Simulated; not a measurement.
# C₂H₂N₂O₂Sn: a spread of methods and bases

Aim: run C₂H₂N₂O₂Sn under a spread of inputs, and see what each costs and gives.

Computed with an electronic-structure code, Gaussian basis. Level: the settings change from run to run.

1 further run of the same task is left out (for a known fault of the program). Runs told in other sessions of the task aren't counted.

## (1) The geometry

The structure was relaxed beforehand with PBE0-D4 in a triple-zeta def2 set. Sn takes a core potential in def2 sets; no spin-orbit term is included.

SMILES `O=C=[N][SnH2][N]=C=O`, 9 atoms, charge 0, spin multiplicity 1.

Atoms are counted from 1 here; the program's logs count them from 0.

Bond lengths: O1–C2 1.165 Å, C2–N3 1.203 Å, N3–Sn4 2.008 Å, Sn4–N5 2.010 Å, Sn4–H8 1.689 Å, Sn4–H9 1.695 Å, N5–C6 1.203 Å, C6–O7 1.165 Å. Angles: O1–C2–N3 176.5°, C2–N3–Sn4 137.4°, N3–Sn4–N5 106.1°, N3–Sn4–H8 107.5°, N3–Sn4–H9 107.3°, N5–Sn4–H8 106.6°, N5–Sn4–H9 109.7°, H8–Sn4–H9 119.0°, Sn4–N5–C6 138.5°, N5–C6–O7 176.4°.

## (2) CCSD(T)/def2-SVP

This run has high accuracy.

The input, in.yaml:

```yaml
crystal:
  periodic: [false, false, false]
  atoms:
    - {symbol: O, position_ang: [-2.497610, -0.285753, 2.020698]}
    - {symbol: C, position_ang: [-1.783940, -0.766671, 1.235508]}
    - {symbol: N, position_ang: [-1.091006, -1.322822, 0.424346]}
    - {symbol: Sn, position_ang: [0.577991, -0.921095, -0.617986]}
    - {symbol: N, position_ang: [1.193925, 0.891767, -0.005103]}
    - {symbol: C, position_ang: [0.973160, 2.048611, -0.250857]}
    - {symbol: O, position_ang: [0.810358, 3.186821, -0.439701]}
    - {symbol: H, position_ang: [1.761054, -2.023049, -0.129195]}
    - {symbol: H, position_ang: [0.144566, -0.854009, -2.254808]}
basis:
  gaussian: {orbitals: def2-SVP}
hamiltonian: {xc: {name: HF}}
correlation: {method: ccsd_t}
accuracy: high
```

Command:

```
$ dft run in.yaml --threads 4 --pin off --events-out ev --progress --plain --max-ram 11315MiB
```

The log of the run, shortened:

```text
Functional definition: HF
  name "HF"
  cite "Fock, Z. Phys. 61, 126 (1930) doi:10.1007/BF01340294"
  parent pbe
[...]
2778 factors; integrals over basis functions are off by at most 3.9e-9 eV
[...]
mean field -14929.53277849 eV, -548.6502100088 hartree, gradient 2.9e-8 eV, S^2 0.000000; 0 other end points of the search recorded, 0 dependent functions left out
10 core orbitals not correlated: weight in the atoms' cores, before any rotation towards them, 1.000 or more for the frozen orbitals, at most 0.000 for the correlated occupied ones
reference -14929.53277849 eV, -548.6502100088 hartree; 23, 23 occupied and 87, 87 virtual orbitals, 2778 factors
second order -27.79606142 eV of doubles, -0.00000000 eV of singles
cycle   1  -26.92833460 eV  change    8.7e-1 eV  update   1.7e-1
[...]
cycle  21  -28.11122415 eV  change    1.9e-9 eV  update   1.7e-9
perturbative correction -1.14238463 eV, -0.0419818607 hartree
Total energy: -14958.78638727 eV, -549.7252603027 hartree
```

Run time: 38 s. Hardware: 4 threads of Arm Neoverse V2, shared host; peak memory 1.4 GiB.

T1 0.016.

## (3) SVWN5/STO-3G

Set apart from the defaults: charge +1, multiplicity 2, the search for lower states set to off.

in.yaml: that of step 2 with these lines changed.

```diff
@@ -13,5 +13,6 @@
 basis:
-  gaussian: {orbitals: def2-SVP}
-hamiltonian: {xc: {name: HF}}
-correlation: {method: ccsd_t}
-accuracy: high
+  gaussian: {orbitals: STO-3G}
+total_charge: 1
+magnetization: {spin_polarized: true, initial_magnetization: 1}
+hamiltonian: {xc: {name: SVWN5}}
+scf: {lower_state_search: off}
```

The command is unchanged.

The log of the run, shortened:

```text
Functional definition: SVWN5
  name "SVWN5"
  cite "Dirac, Proc. Camb. Phil. Soc. 26, 376 (1930) doi:10.1017/S0305004100016108"
  cite "Slater, Phys. Rev. 81, 385 (1951) doi:10.1103/PhysRev.81.385"
  cite "Vosko, Wilk & Nusair, Can. J. Phys. 58, 1200 (1980) doi:10.1139/p80-159"
[...]
824 factors; integrals over basis functions are off by at most 3.3e-5 eV
[...]
mean field -171148.50054315 eV, -6289.5913863403 hartree, gradient 3.3e-6 eV, S^2 0.752643; 0 other end points of the search recorded, 0 dependent functions left out
reference -171148.50055999 eV, -6289.5913869593 hartree; 47, 46 occupied and 12, 13 virtual orbitals, 824 factors
Total energy: -171148.50055999 eV, -6289.5913869593 hartree
Checks for a lower state left out: stability, starts, cluster_reference, orbital_swaps, neighbouring_geometries, increment
```

It took 0.55 s on 4 threads of Arm Neoverse V2, shared host.

⟨S²⟩ 0.753.

## (4) revPBE0/def2-mTZVP

Options: charge +1, multiplicity 2, finite nuclei.

in.yaml: that of step 3 with these lines changed.

```diff
@@ -13,6 +13,6 @@
 basis:
-  gaussian: {orbitals: STO-3G}
+  gaussian: {orbitals: def2-mTZVP, nuclear_model: gaussian}
 total_charge: 1
 magnetization: {spin_polarized: true, initial_magnetization: 1}
-hamiltonian: {xc: {name: SVWN5}}
-scf: {lower_state_search: off}
+hamiltonian: {xc: {name: revPBE0}}
+output: {forces: true}
```

The command is unchanged.

The log of the run, shortened:

```text
Functional definition: revPBE0
  name "revPBE0"
  cite "Zhang & Yang, Phys. Rev. Lett. 80, 890 (1998) doi:10.1103/PhysRevLett.80.890"
  cite "Adamo & Barone, J. Chem. Phys. 110, 6158 (1999) doi:10.1063/1.478522"
  cite "Perdew, Burke & Ernzerhof, Phys. Rev. Lett. 77, 3865 (1996) doi:10.1103/PhysRevLett.77.3865"
[...]
1464 factors; their error is unknown
[...]
mean field -15001.85260204 eV, -551.3079145041 hartree, gradient 4.4e-7 eV, S^2 0.766009; 4 other end points of the search recorded, 0 dependent functions left out
[...]
reference -15001.85264319 eV, -551.3079160164 hartree; 33, 32 occupied and 133, 134 virtual orbitals, 1464 factors
Total energy: -15001.85264319 eV, -551.3079160164 hartree
Atom 0 at    -2.497610    -0.285753     2.020698 Å, force     0.226763    -0.117851    -0.234527 eV/Å
Atom 1 at    -1.783940    -0.766671     1.235508 Å, force    -1.401441     0.675281     1.376585 eV/Å
Atom 2 at    -1.091006    -1.322822     0.424346 Å, force     0.332153    -0.455832    -0.360231 eV/Å
Atom 3 at     0.577991    -0.921095    -0.617986 Å, force     1.021356    -1.069071    -1.291808 eV/Å
Atom 4 at     1.193925     0.891767    -0.005103 Å, force    -0.035067    -0.690799     0.534426 eV/Å
Atom 5 at     0.973160     2.048611    -0.250857 Å, force    -0.028357     1.906611    -0.244078 eV/Å
Atom 6 at     0.810358     3.186821    -0.439701 Å, force     0.012161    -0.348265     0.048857 eV/Å
Atom 7 at     1.761054    -2.023049    -0.129195 Å, force    -0.023204    -0.010534     0.145729 eV/Å
Atom 8 at     0.144566    -0.854009    -2.254808 Å, force    -0.104365     0.110460     0.025047 eV/Å
Dipole moment:     0.070795    -0.227147    -0.195186 e Å
```

Wall time 18 s (4 threads of Arm Neoverse V2, shared host); peak memory 0.88 GiB.

Largest force 2.077 eV/Å, ⟨S²⟩ 0.766.

## (5) r2SCAN/x2c-TZVPPall

Set apart from the defaults: coordinates scaled by 0.96, the search for lower states set to off.

The input, in.yaml:

```yaml
crystal:
  periodic: [false, false, false]
  atoms:
    - {symbol: O, position_ang: [-2.397706, -0.274323, 1.939870]}
    - {symbol: C, position_ang: [-1.712582, -0.736004, 1.186087]}
    - {symbol: N, position_ang: [-1.047366, -1.269910, 0.407372]}
    - {symbol: Sn, position_ang: [0.554871, -0.884251, -0.593267]}
    - {symbol: N, position_ang: [1.146168, 0.856096, -0.004899]}
    - {symbol: C, position_ang: [0.934234, 1.966667, -0.240823]}
    - {symbol: O, position_ang: [0.777944, 3.059348, -0.422113]}
    - {symbol: H, position_ang: [1.690612, -1.942127, -0.124027]}
    - {symbol: H, position_ang: [0.138784, -0.819849, -2.164616]}
basis:
  gaussian: {orbitals: x2c-TZVPPall}
hamiltonian: {xc: {name: r2SCAN}}
scf: {lower_state_search: off}
```

The command is unchanged.

The log of the run, shortened:

```text
Functional definition: r2SCAN
  name "r2SCAN"
  cite "Furness, Kaplan, Ning, Perdew & Sun, J. Phys. Chem. Lett. 11, 8208 (2020) doi:10.1021/acs.jpclett.0c02405"
  cite "Furness, Kaplan, Ning, Perdew & Sun, J. Phys. Chem. Lett. 11, 9248 (2020) doi:10.1021/acs.jpclett.0c03077"
  parent r2scan
[...]
1658 factors; their error is unknown
[...]
mean field -177260.71118846 eV, -6514.2109845504 hartree, gradient 1.0e-6 eV, S^2 0.000000; 0 other end points of the search recorded, 0 dependent functions left out
reference -177260.71119984 eV, -6514.2109849687 hartree; 47, 47 occupied and 227, 227 virtual orbitals, 1658 factors
Total energy: -177260.71119984 eV, -6514.2109849687 hartree
Relativity: scalar
Checks for a lower state left out: stability, starts, cluster_reference, orbital_swaps, neighbouring_geometries, increment
```

Run time: 2.9 s. Hardware: 4 threads of Arm Neoverse V2, shared host; peak memory 0.41 GiB.

## (6) PBE0-DH/def2-mTZVPP

Options: charge -1, multiplicity 2, high accuracy, the search for lower states set to full.

The input, in.yaml:

```yaml
crystal:
  periodic: [false, false, false]
  atoms:
    - {symbol: O, position_ang: [-2.497610, -0.285753, 2.020698]}
    - {symbol: C, position_ang: [-1.783940, -0.766671, 1.235508]}
    - {symbol: N, position_ang: [-1.091006, -1.322822, 0.424346]}
    - {symbol: Sn, position_ang: [0.577991, -0.921095, -0.617986]}
    - {symbol: N, position_ang: [1.193925, 0.891767, -0.005103]}
    - {symbol: C, position_ang: [0.973160, 2.048611, -0.250857]}
    - {symbol: O, position_ang: [0.810358, 3.186821, -0.439701]}
    - {symbol: H, position_ang: [1.761054, -2.023049, -0.129195]}
    - {symbol: H, position_ang: [0.144566, -0.854009, -2.254808]}
basis:
  gaussian: {orbitals: def2-mTZVPP}
total_charge: -1
magnetization: {spin_polarized: true, initial_magnetization: 1}
hamiltonian: {xc: {name: PBE0-DH}}
accuracy: high
scf: {lower_state_search: full}
output: {forces: true}
```

Launched as before.

The log of the run, shortened:

```text
Functional definition: PBE0-DH
  name "PBE0-DH"
  cite "Brémond & Adamo, J. Chem. Phys. 135, 024106 (2011) doi:10.1063/1.3604569"
  cite "Perdew, Burke & Ernzerhof, Phys. Rev. Lett. 77, 3865 (1996) doi:10.1103/PhysRevLett.77.3865"
[...]
3521 factors; integrals over basis functions are off by at most 1.8e-8 eV
[...]
mean field -14996.91373079 eV, -551.1264143334 hartree, gradient 3.2e-8 eV, S^2 0.753905; 7 other end points of the search recorded, 0 dependent functions left out
10 core orbitals not correlated: weight in the atoms' cores, before any rotation towards them, 1.000 or more for the frozen orbitals, at most 0.000 for the correlated occupied ones
reference -14996.91373332 eV, -551.1264144262 hartree; 24, 23 occupied and 146, 147 virtual orbitals, 3521 factors
second order -40.59187028 eV of doubles, -0.00000000 eV of singles
[...]
Total energy: -15001.98771710 eV, -551.3128798910 hartree
Atom 0 at    -2.497610    -0.285753     2.020698 Å, force    -0.872273     1.015553     1.186386 eV/Å
Atom 1 at    -1.783940    -0.766671     1.235508 Å, force     1.143322    -1.667312    -1.706532 eV/Å
Atom 2 at    -1.091006    -1.322822     0.424346 Å, force    -2.088974    -0.337994     1.436970 eV/Å
Atom 3 at     0.577991    -0.921095    -0.617986 Å, force     0.031899    -0.971902    -1.012191 eV/Å
Atom 4 at     1.193925     0.891767    -0.005103 Å, force     1.104573     3.005565     0.480360 eV/Å
Atom 5 at     0.973160     2.048611    -0.250857 Å, force     1.009225    -1.799423     0.768383 eV/Å
Atom 6 at     0.810358     3.186821    -0.439701 Å, force    -0.640311     1.559545    -0.488969 eV/Å
Atom 7 at     1.761054    -2.023049    -0.129195 Å, force     0.168283    -0.355575    -0.209017 eV/Å
Atom 8 at     0.144566    -0.854009    -2.254808 Å, force     0.144256    -0.448456    -0.455389 eV/Å
Dipole moment:     0.209078    -0.135522    -0.104112 e Å
```

It took 2.2 min on 4 threads of Arm Neoverse V2, shared host; peak memory 1.5 GiB.

Largest force 3.238 eV/Å, ⟨S²⟩ 0.754.

## (7) wB97X-V/x2c-TZVPPall

Options: high accuracy, the search for lower states set to full.

in.yaml: that of step 6 with these lines changed.

```diff
@@ -13,6 +13,4 @@
 basis:
-  gaussian: {orbitals: def2-mTZVPP}
-total_charge: -1
-magnetization: {spin_polarized: true, initial_magnetization: 1}
-hamiltonian: {xc: {name: PBE0-DH}}
+  gaussian: {orbitals: x2c-TZVPPall}
+hamiltonian: {xc: {name: wB97X-V}}
 accuracy: high
```

Same command.

The log of the run, shortened:

```text
Functional definition: wB97X-V
  name "wB97X-V"
  cite "Mardirossian & Head-Gordon, Phys. Chem. Chem. Phys. 16, 9904 (2014) doi:10.1039/C3CP54374A"
  cite "Becke, J. Chem. Phys. 107, 8554 (1997) doi:10.1063/1.475007"
  cite "Vydrov & Van Voorhis, J. Chem. Phys. 133, 244103 (2010) doi:10.1063/1.3521275"
[...]
      + integral(e_c_pw_opposite_spin*poly(b97_u_opposite, cos0, cos1)) + vv10(b, c)
4646 factors; integrals over basis functions are off by at most 1.4e-7 eV
561 factors; integrals over basis functions are off by at most 2.3e-9 eV
[...]
mean field -177254.81035534 eV, -6513.9941329331 hartree, gradient 9.4e-8 eV, S^2 0.000000; 0 other end points of the search recorded, 0 dependent functions left out
[...]
reference -177254.81035515 eV, -6513.9941329260 hartree; 47, 47 occupied and 227, 227 virtual orbitals, 4646 factors
Total energy: -177254.81035515 eV, -6513.9941329260 hartree
Relativity: scalar
Atom 0 at    -2.497610    -0.285753     2.020698 Å, force    -0.125739     0.102456     0.151598 eV/Å
Atom 1 at    -1.783940    -0.766671     1.235508 Å, force     0.019513    -0.058248    -0.044013 eV/Å
Atom 2 at    -1.091006    -1.322822     0.424346 Å, force     0.068390    -0.032376    -0.075494 eV/Å
Atom 3 at     0.577991    -0.921095    -0.617986 Å, force     0.044123    -0.078579    -0.053695 eV/Å
Atom 4 at     1.193925     0.891767    -0.005103 Å, force    -0.002908    -0.114832     0.010843 eV/Å
Atom 5 at     0.973160     2.048611    -0.250857 Å, force     0.034393    -0.042189     0.038899 eV/Å
Atom 6 at     0.810358     3.186821    -0.439701 Å, force    -0.038961     0.205501    -0.047226 eV/Å
Atom 7 at     1.761054    -2.023049    -0.129195 Å, force    -0.025238     0.020488    -0.026307 eV/Å
Atom 8 at     0.144566    -0.854009    -2.254808 Å, force     0.026426    -0.002221     0.045394 eV/Å
Dipole moment:     0.400640    -0.593399    -0.502852 e Å
```

Run time: 60 s. Hardware: 4 threads of Arm Neoverse V2, shared host; peak memory 2.7 GiB.

Largest force 0.222 eV/Å, dipole 4.20 D.

## (8) B3LYP5/x2c-TZVPPall

in.yaml: that of step 7 with these lines changed.

```diff
@@ -14,5 +14,2 @@
   gaussian: {orbitals: x2c-TZVPPall}
-hamiltonian: {xc: {name: wB97X-V}}
-accuracy: high
-scf: {lower_state_search: full}
-output: {forces: true}
+hamiltonian: {xc: {name: B3LYP5}}
```

The command is unchanged.

The log of the run, shortened:

```text
Functional definition: B3LYP5
  name "B3LYP5"
  cite "Stephens, Devlin, Chabalowski & Frisch, J. Phys. Chem. 98, 11623 (1994) doi:10.1021/j100096a001"
  cite "Becke, Phys. Rev. A 38, 3098 (1988) doi:10.1103/PhysRevA.38.3098"
  cite "Lee, Yang & Parr, Phys. Rev. B 37, 785 (1988) doi:10.1103/PhysRevB.37.785"
  cite "Vosko, Wilk & Nusair, Can. J. Phys. 58, 1200 (1980) doi:10.1139/p80-159"
[...]
1731 factors; their error is unknown
[...]
mean field -177257.59012630 eV, -6514.0962876317 hartree, gradient 7.3e-5 eV, S^2 0.000000; 0 other end points of the search recorded, 0 dependent functions left out
reference -177257.59041417 eV, -6514.0962982106 hartree; 47, 47 occupied and 227, 227 virtual orbitals, 1731 factors
Total energy: -177257.59041417 eV, -6514.0962982106 hartree
Relativity: scalar
```

Wall time 4.1 s (4 threads of Arm Neoverse V2, shared host); peak memory 0.78 GiB.

## (9) All runs side by side

```tsv
level	charge	multiplicity	geometry	functions	energy (eV)	time
CCSD(T)/def2-SVP	0	1	relaxed	120	-14958.786	38 s
SVWN5/STO-3G	1	2	relaxed	59	-171148.501	0.55 s
revPBE0/def2-mTZVP	1	2	relaxed	166	-15001.853	18 s
r2SCAN/x2c-TZVPPall	0	1	scaled	274	-177260.711	2.9 s
PBE0-DH/def2-mTZVPP	-1	2	relaxed	180	-15001.988	2.2 min
wB97X-V/x2c-TZVPPall	0	1	relaxed	274	-177254.810	60 s
B3LYP5/x2c-TZVPPall	0	1	relaxed	274	-177257.590	4.1 s
```

## (10) Outcome

| quantity | value |
| --- | --- |
| runs | 7 |
| quickest | SVWN5/STO-3G, 0.55 s |
| slowest | PBE0-DH/def2-mTZVPP, 2.2 min |
| spread of total energies, same state and geometry | 162298.8 eV |

**Reading.** Run time spans a factor of 244, from SVWN5/STO-3G to PBE0-DH/def2-mTZVPP. The jobs differ in tasks and options as well as level. The totals spread over 162299 eV; they can't be compared across methods or bases. Some of these runs are scalar-relativistic and others not, which shifts the totals of all-electron atoms past neon by several eV an atom and more; core potentials, where a basis has them, take the core out of the total altogether. At the PBE0-D4/def2-TZVP geometry and in the same state, the sound runs without point charges leave forces up to 0.22 eV/Å (wB97X-V/x2c-TZVPPall).
